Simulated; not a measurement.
# SnTe3: a listed cell, distorted in several ways

A set of self-consistent runs on SnTe3 under random distortions, swapped elements, distortions that keep the symmetry, other functionals, to map its energy surface near the listed cell.

Method: DFT PBEsol, scalar-relativistic, plane waves, PAW.

## (1) The system as given

Symmetry: Fm-3m, No. 225, cubic system. The conventional cell has a = 7.722 Å, b = 7.722 Å, c = 7.722 Å, α = 90.00°, β = 90.00°, γ = 90.00°. Sn (site symmetry m-3m) is surrounded by 8 Te at 3.34 Å. Around Te (site symmetry -43m) lie 4 Sn at 3.34 Å and 4 Te at 3.34 Å. Te (site symmetry m-3m) has 8 Te at 3.34 Å as nearest neighbours.

Coordinates:

```
Sn Te
1.0
     0.00000    3.86122    3.86122
     3.86122    0.00000    3.86122
     3.86122    3.86122    0.00000
Sn Te
1 3
Cartesian
  0.0000 0.0000 0.0000
  1.9306 1.9306 1.9306
  5.7918 5.7918 5.7918
  3.8612 3.8612 3.8612
```

The structure comes from the Materials Project (structure only).

## (2) A change within the space group

What differs from the listed cell: strain xx, yy, zz, yz, xz, xy = -1.1, -1.1, -1.1, +0.0, +0.0, +0.0 %.

Input file input.yaml:

```yaml
crystal:
  lattice:
    - [0.0, 3.8187842032, 3.8187842032]
    - [3.8187842032, 0.0, 3.8187842032]
    - [3.8187842032, 3.8187842032, 0.0]
  atoms:
    - { symbol: Sn, position: [0.0, 0.0, 0.0] }
    - { symbol: Te, position: [0.25, 0.25, 0.25] }
    - { symbol: Te, position: [0.75, 0.75, 0.75] }
    - { symbol: Te, position: [0.5, 0.5, 0.5] }
basis:
  ecutwfc: 420
kpoints:
  mp_grid: { grid: [10, 10, 10] }
hamiltonian:
  xc: pbesol
scf:
  occupations: { method: gaussian, width: 0.1 }
output:
  forces: true
  stress: true
  eigenvalues: true
  populations: true
```

Launch:

```bash
$ dft run input.yaml --threads 1 --pin off --max-ram 1331MiB --backend cpu --events-out ev --progress --plain --runs-dir out
```

Log, cut to the lines that bear on the results:

```text
Warning: RAYON_NUM_THREADS=1 ignored (pool sized by the plan → 1); use --threads N
[...]
Pseudopotentials: kind: paw
Pseudopotential: Sn, paw, valence charge 14, recommended cutoff 420 eV (normal), Sn.paw
Pseudopotential: Te, paw, valence charge 16, recommended cutoff 420 eV (normal), Te.paw
Functional definition: PBEsol
[...]
Crystal: 4 atoms, lattice volume = 111.380 Å³
Basis set: ecut = 420 eV, 2109 PW (Γ), exchange–correlation on 80×80×80 points (8 copies of the dense FFT grid, shifted against one another)
Bands: 38, of which v1, the nominal top of the filled ones, is band 31 counted from 1 (30 counted from 0)
Symmetry: 48 space group operations
Space group: Fm-3m (ITA 225), of the structure as read, at distance tolerance 4.8e-5 Å
k-points: 47 of 1000
[...]
SCF iter   1: F=—  HF=-26653.918993 eV  |F-HF|=—  |Δ(HF+E_count)|=         —  Δρ=2.37e-3  dr2=7.46e-3  ethr=1.77e-3  ⟨swp⟩=9.0  Hψ=8137  notcnv=0  defer=5
[...]
SCF iter   7: F=-26653.913224 eV  HF=-26653.913224 eV  |F-HF|=2.84e-10  |Δ(HF+E_count)|=   1.05e-7  Δρ=3.16e-6  dr2=8.66e-9  ethr=1.61e-10  ⟨swp⟩=10.1  Hψ=8190  notcnv=0
[...]
SCF converged after 7 iterations
Free energy (F): -26653.913224 eV
[...]
E sigma→0 (E₀):  -26653.906867 eV
Entropy (-TS):   -0.012713 eV (-3.178 meV/atom)
Fermi energy:    11.141152 eV
[...]
--- Forces (eV/Å), atoms counted from 1 ---
  atom   1  Sn    -0.00000000    -0.00000000    -0.00000000
  atom   2  Te     0.00000000    -0.00000000     0.00000000
  atom   3  Te     0.00000000     0.00000000     0.00000000
  atom   4  Te     0.00000000    -0.00000000     0.00000000
[...]
--- Stress (GPa, compression-positive) ---
       -1.362848      -0.000000       0.000000
       -0.000000      -1.362848      -0.000000
       -0.000000       0.000000      -1.362848
  P = ⅓ Tr σ = -1.3628 GPa (-13.628 kbar)
--- Band table (eV; the first three rows and the last of 47) ---
[...]
--- Löwdin populations: 4 sites ---
  site symbol       q [e]
     0     Sn     14.0223
     1     Te     15.9544
     2     Te     15.9544
     3     Te     15.8403
  spilling = 0.003685 (of n_electrons = 62.000000)
```

It took 4.8 s on 1 thread of an x86-64 CPU, shared host; peak memory 0.51 GiB.

Site by site:

| atom | Löwdin electrons |
| --- | --- |
| Sn1 | 14.02 |
| Te2 | 15.95 |
| Te3 | 15.95 |
| Te4 | 15.84 |

The Löwdin counts miss 0.23 of the 62 electrons, which the atomic orbitals do not span, so they are no charges.

## (3) Functional and cell changed: PBE

What differs from the listed cell: strain xx, yy, zz, yz, xz, xy = -2.1, -2.1, -2.1, +0.0, +0.0, +0.0 %.

input.yaml: that of step 2 with these lines changed.

```diff
@@ -2,5 +2,5 @@
   lattice:
-    - [0.0, 3.8187842032, 3.8187842032]
-    - [3.8187842032, 0.0, 3.8187842032]
-    - [3.8187842032, 3.8187842032, 0.0]
+    - [0.0, 3.7817937252, 3.7817937252]
+    - [3.7817937252, 0.0, 3.7817937252]
+    - [3.7817937252, 3.7817937252, 0.0]
   atoms:
@@ -15,3 +15,3 @@
 hamiltonian:
-  xc: pbesol
+  xc: pbe
 scf:
@@ -22,2 +22 @@
   eigenvalues: true
-  populations: true
```

Launch:

```bash
$ dft run input.yaml --threads 1 --pin off --max-ram 1331MiB --backend cpu --events-out ev --progress --plain --runs-dir out
```

Log, cut to the lines that bear on the results:

```text
Warning: RAYON_NUM_THREADS=1 ignored (pool sized by the plan → 1); use --threads N
[...]
Pseudopotentials: kind: paw
Pseudopotential: Sn, paw, valence charge 14, recommended cutoff 420 eV (normal), Sn.paw
Pseudopotential: Te, paw, valence charge 16, recommended cutoff 420 eV (normal), Te.paw
Functional definition: PBE
[...]
Crystal: 4 atoms, lattice volume = 108.174 Å³
Basis set: ecut = 420 eV, 2085 PW (Γ), exchange–correlation on 72×72×72 points (8 copies of the dense FFT grid, shifted against one another)
Bands: 38, of which v1, the nominal top of the filled ones, is band 31 counted from 1 (30 counted from 0)
Symmetry: 48 space group operations
Space group: Fm-3m (ITA 225), of the structure as read, at distance tolerance 4.8e-5 Å
k-points: 47 of 1000
[...]
SCF iter   1: F=—  HF=-26963.377188 eV  |F-HF|=—  |Δ(HF+E_count)|=         —  Δρ=1.29e-3  dr2=2.66e-3  ethr=1.77e-3  ⟨swp⟩=9.1  Hψ=8179  notcnv=0  defer=5
[...]
SCF iter   6: F=-26963.374885 eV  HF=-26963.374885 eV  |F-HF|=9.46e-10  |Δ(HF+E_count)|=   2.87e-8  Δρ=4.48e-6  dr2=1.74e-8  ethr=1.61e-10  ⟨swp⟩=9.8  Hψ=8154  notcnv=0
[...]
SCF converged after 6 iterations
Free energy (F): -26963.374885 eV
[...]
E sigma→0 (E₀):  -26963.368747 eV
Entropy (-TS):   -0.012276 eV (-3.069 meV/atom)
Fermi energy:    11.808118 eV
[...]
--- Forces (eV/Å), atoms counted from 1 ---
  atom   1  Sn    -0.00000000     0.00000000    -0.00000000
  atom   2  Te    -0.00000000    -0.00000000    -0.00000000
  atom   3  Te    -0.00000000     0.00000000     0.00000000
  atom   4  Te     0.00000000     0.00000000     0.00000000
[...]
--- Stress (GPa, compression-positive) ---
        3.491630       0.000000      -0.000000
       -0.000000       3.491630       0.000000
       -0.000000       0.000000       3.491630
  P = ⅓ Tr σ = 3.4916 GPa (34.916 kbar)
--- Band table (eV; the first three rows and the last of 47) ---
[...]
```

Wall time 3.7 s (1 thread of an x86-64 CPU, shared host); peak memory 0.51 GiB.

## (4) A run with other settings

input.yaml: that of step 3 with these lines changed.

```diff
@@ -18,5 +18,7 @@
   occupations: { method: gaussian, width: 0.1 }
+  max_iter: 100
 output:
   forces: true
+  eigenvalues: true
   stress: true
-  eigenvalues: true
+total_charge: 4
```

Launch:

```bash
$ dft run input.yaml --threads 1 --pin off --max-ram 1331MiB --backend cpu --events-out ev --progress --plain --runs-dir out
```

Log, cut to the lines that bear on the results:

```text
Warning: RAYON_NUM_THREADS=1 ignored (pool sized by the plan → 1); use --threads N
[...]
Pseudopotentials: kind: paw
Pseudopotential: Sn, paw, valence charge 14, recommended cutoff 420 eV (normal), Sn.paw
Pseudopotential: Te, paw, valence charge 16, recommended cutoff 420 eV (normal), Te.paw
Functional definition: PBE
[...]
Crystal: 4 atoms, lattice volume = 108.174 Å³
Basis set: ecut = 420 eV, 2085 PW (Γ), exchange–correlation on 72×72×72 points (8 copies of the dense FFT grid, shifted against one another)
Bands: 35, of which v1, the nominal top of the filled ones, is band 29 counted from 1 (28 counted from 0)
Symmetry: 48 space group operations
Space group: Fm-3m (ITA 225), of the structure as read, at distance tolerance 4.8e-5 Å
k-points: 47 of 1000
[...]
SCF iter   1: F=—  HF=-27020.628901 eV  |F-HF|=—  |Δ(HF+E_count)|=         —  Δρ=1.42e-1  dr2=2.08e1  ethr=1.77e-3  ⟨swp⟩=7.8  Hψ=6968  notcnv=0
[...]
SCF iter   8: F=-27008.444680 eV  HF=-27008.444680 eV  |F-HF|=8.95e-8  |Δ(HF+E_count)|=   1.26e-6  Δρ=1.09e-5  dr2=9.53e-8  ethr=1.72e-10  ⟨swp⟩=10.0  Hψ=8849  notcnv=0
[...]
SCF converged after 8 iterations
Free energy (F): -27008.444680 eV
[...]
E sigma→0 (E₀):  -27008.438243 eV
Entropy (-TS):   -0.012874 eV (-3.219 meV/atom)
Fermi energy:    10.814304 eV
[...]
--- Forces (eV/Å), atoms counted from 1 ---
  atom   1  Sn    -0.00000000     0.00000000    -0.00000000
  atom   2  Te     0.00000000    -0.00000000     0.00000000
  atom   3  Te    -0.00000000     0.00000000    -0.00000000
  atom   4  Te     0.00000000    -0.00000000    -0.00000000
[...]
--- Stress (GPa, compression-positive) ---
        3.153119       0.000000      -0.000000
        0.000000       3.153119      -0.000000
       -0.000000       0.000000       3.153119
  P = ⅓ Tr σ = 3.1531 GPa (31.531 kbar)
--- Band table (eV; the first three rows and the last of 47) ---
[...]
```

Wall time 4 s (1 thread of an x86-64 CPU, shared host); peak memory 0.51 GiB.

## (5) Can this result be trusted?

The run converged and reported no error. That alone doesn't make the input a sound one.

Look at the input: total_charge is 4. The typed charge changes the electron count, so this is no longer the system that was meant.

The way back: delete total_charge (the default then holds).

| run | ending | energy change | pressure (GPa) | gap (eV) | force (eV/Å) | cycles | time |
| --- | --- | --- | --- | --- | --- | --- | --- |
| step 3 | converged | - | 3.5 | 0.00 | 0.00 | 6 | 3.7 s |
| altered | converged | not comparable | 3.2 | 0.00 | 0.00 | 8 | 4 s |

Total energies don't compare across a change of charge; the pressure goes from 3.5 to 3.2 GPa. A charged periodic cell is neutralised by a uniform background, so its energy and pressure also depend on the cell's size.

## (6) Substitution of an element, cell strained: Te → O, first probe

Against the listed cell: O takes all sites of Te, and lengths are scaled by 0.766 as a first guess of the size; strain xx, yy, zz, yz, xz, xy = +2.6, +2.6, +2.6, +0.0, +0.0, +0.0 %.

Input file input.yaml:

```yaml
crystal:
  lattice:
    - [0.0, 3.0336187954, 3.0336187954]
    - [3.0336187954, 0.0, 3.0336187954]
    - [3.0336187954, 3.0336187954, 0.0]
  atoms:
    - { symbol: Sn, position: [0.0, 0.0, 0.0] }
    - { symbol: O, position: [0.25, 0.25, 0.25] }
    - { symbol: O, position: [0.75, 0.75, 0.75] }
    - { symbol: O, position: [0.5, 0.5, 0.5] }
basis:
  ecutwfc: 420
kpoints:
  mp_grid: { grid: [6, 6, 6] }
hamiltonian:
  xc: pbesol
scf:
  occupations: { method: gaussian, width: 0.1 }
output:
  forces: true
  stress: true
  eigenvalues: true
```

Launch:

```bash
$ dft run input.yaml --threads 1 --pin off --max-ram 1331MiB --backend cpu --events-out ev --progress --plain --runs-dir out
```

Log, cut to the lines that bear on the results:

```text
[...]
SCF converged after 7 iterations
Free energy (F): -7622.363317 eV
[...]
E sigma→0 (E₀):  -7622.342122 eV
Entropy (-TS):   -0.042391 eV (-10.598 meV/atom)
Fermi energy:    5.449468 eV
[...]
--- Forces (eV/Å), atoms counted from 1 ---
  atom   1  Sn    -0.00000000    -0.00000000    -0.00000000
  atom   2  O     -0.00000000    -0.00000000    -0.00000000
  atom   3  O      0.00000000     0.00000000     0.00000000
  atom   4  O      0.00000000    -0.00000000    -0.00000000
[...]
--- Stress (GPa, compression-positive) ---
      -28.271934      -0.000000      -0.000000
        0.000000     -28.271934       0.000000
        0.000000       0.000000     -28.271934
  P = ⅓ Tr σ = -28.2719 GPa (-282.719 kbar)
--- Band table (eV; the first three rows and the last of 16) ---
  k-point 0: bands = ["-15.2455", "-15.2455", "-15.2455", "-15.2363", "-15.2363", "-11.8744", "-10.1701", "-9.5372", "2.1836", "3.4258", "3.4258", "3.4258", "3.6851", "3.6851", "3.6851", "4.7649", "4.7649", "4.7649", "11.5674", "11.5674"]
[...]
```

It took 0.66 s on 1 thread of an x86-64 CPU, shared host; peak memory 0.36 GiB.

[end of part 1 of 2]
